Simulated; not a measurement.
# CaSi2Rh2: one candidate structure, part 2 of 2

Where does CaSi2Rh2 go from the start given, structure listed in a database for this formula (I4/mmm, No. 139)?

DFT r2SCAN, scalar-relativistic, plane waves, PAW. The steps go on from the part before.

## Step 4: Changed: ecutwfc 40.4 Ry, n_extra_bands 4

The input, input.yaml:

```yaml
crystal:
  lattice:
    - [-2.0366979355, 2.0366979355, 5.0022722327]
    - [2.0366979355, -2.0366979355, 5.0022722327]
    - [2.0366979355, 2.0366979355, -5.0022722327]
  atoms:
    - { symbol: Ca, position: [0.0, 0.0, 0.0] }
    - { symbol: Si, position: [0.6273313982, 0.6273313982, 0.0] }
    - { symbol: Si, position: [0.3726686018, 0.3726686018, 0.0] }
    - { symbol: Rh, position: [0.75, 0.25, 0.5] }
    - { symbol: Rh, position: [0.25, 0.75, 0.5] }
basis:
  ecutwfc: "40.4 Ry"
kpoints:
  mp_grid: { grid: [14, 14, 14] }
hamiltonian:
  xc: r2scan
scf:
  occupations: { method: gaussian, width: 0.1 }
  n_extra_bands: 4
output:
  forces: true
  eigenvalues: true
  stress: true
```

Run with:

```bash
$ dft run input.yaml --threads 1 --pin off --max-ram 2560MiB --backend cpu --events-out ev --progress --plain --runs-dir out
```

The program printed, cut to the lines that bear on the results:

```text
Warning: RAYON_NUM_THREADS=1 ignored (pool sized by the plan → 1); use --threads N
[...]
scf.n_extra_bands = 4 over 26 filled bands (N_el = 52.0): the run solves 30 bands
[...]
Pseudopotentials: kind: paw
Pseudopotential: Ca, paw, valence charge 10, recommended cutoff 500 eV (meta_gga), Ca.paw
Pseudopotential: Si, paw, valence charge 4, recommended cutoff 500 eV (meta_gga), Si.paw
Pseudopotential: Rh, paw, valence charge 17, recommended cutoff 500 eV (meta_gga), Rh.paw
Functional definition: r2SCAN
[...]
Crystal: 5 atoms, lattice volume = 83.000 Å³
Basis set: ecut = 549.6700021689576 eV, 2395 PW (Γ), FFT grids on a1+a3, a2+a3, a3, exchange–correlation on 128×128×180 points (64 copies of the dense FFT grid, shifted against one another)
Bands: 30, of which v1, the nominal top of the filled ones, is band 26 counted from 1 (25 counted from 0)
Symmetry: 16 space group operations
[...]
SCF iter   7: F=-15935.585428 eV  HF=-15935.585428 eV  |F-HF|=1.45e-8  |Δ(HF+E_count)|=   1.09e-7  Δρ=7.72e-6  dr2=3.60e-8  dr2_τ=2.24e-9  ethr=1.92e-10  ⟨swp⟩=4.5  Hψ=35542  notcnv=0
[...]
SCF converged after 7 iterations
Free energy (F): -15935.585428 eV
[...]
E sigma→0 (E₀):  -15935.582068 eV
Entropy (-TS):   -0.006719 eV (-1.344 meV/atom)
Fermi energy:    13.541889 eV
[...]
--- Forces (eV/Å), atoms counted from 1 ---
  atom   1  Ca     0.00000000    -0.00000000    -0.00000000
  atom   2  Si    -0.00000000    -0.00000000     0.00409872
  atom   3  Si     0.00000000    -0.00000000    -0.00409872
  atom   4  Rh     0.00000000     0.00000000     0.00000000
  atom   5  Rh    -0.00000000    -0.00000000    -0.00000000
[...]
--- Stress (GPa, compression-positive) ---
       -0.014286       0.000000       0.000000
        0.000000      -0.014286      -0.000000
        0.000000      -0.000000      -0.001779
  P = ⅓ Tr σ = -0.0101 GPa (-0.101 kbar)
--- Band table (eV; the first three rows and the last of 244) ---
[...]
```

Wall time 79 s (1 thread of Arm Neoverse V2, shared host); peak memory 0.99 GiB.

```
    run     ending  energy change  pressure (GPa)  gap (eV)  force (eV/Å)  cycles   time
 step 3  converged              0             0.0      0.00          0.00       -  6 min
variant  converged  -0.3 meV/atom             0.0      0.00          0.00       7   79 s
```

Changing the cutoff and band count leaves the energy as it was (-0.3 meV/atom).

## Step 5: Results

This closing draws on all 2 parts. Changes of volume or cell count from the first structure of part 1.

Formation energies count from the elements, computed with the same settings in runs not shown here.

```
                          quantity                                                                       value
               cell (conventional)  a = 4.073 Å, b = 4.073 Å, c = 10.005 Å, α = 90.00°, β = 90.00°, γ = 90.00°
                       space group                                                            I4/mmm (No. 139)
                            volume                                                               16.60 Å³/atom
                   gap on the mesh                                                                none (metal)
formation energy from the elements                                                              -1.045 eV/atom
```

The space group stayed I4/mmm, and from the first guess the volume went from 16.64 to 16.60 Å³/atom. With -1.05 eV/atom it lies under the elements, which doesn't yet make it stable against other compounds of them.
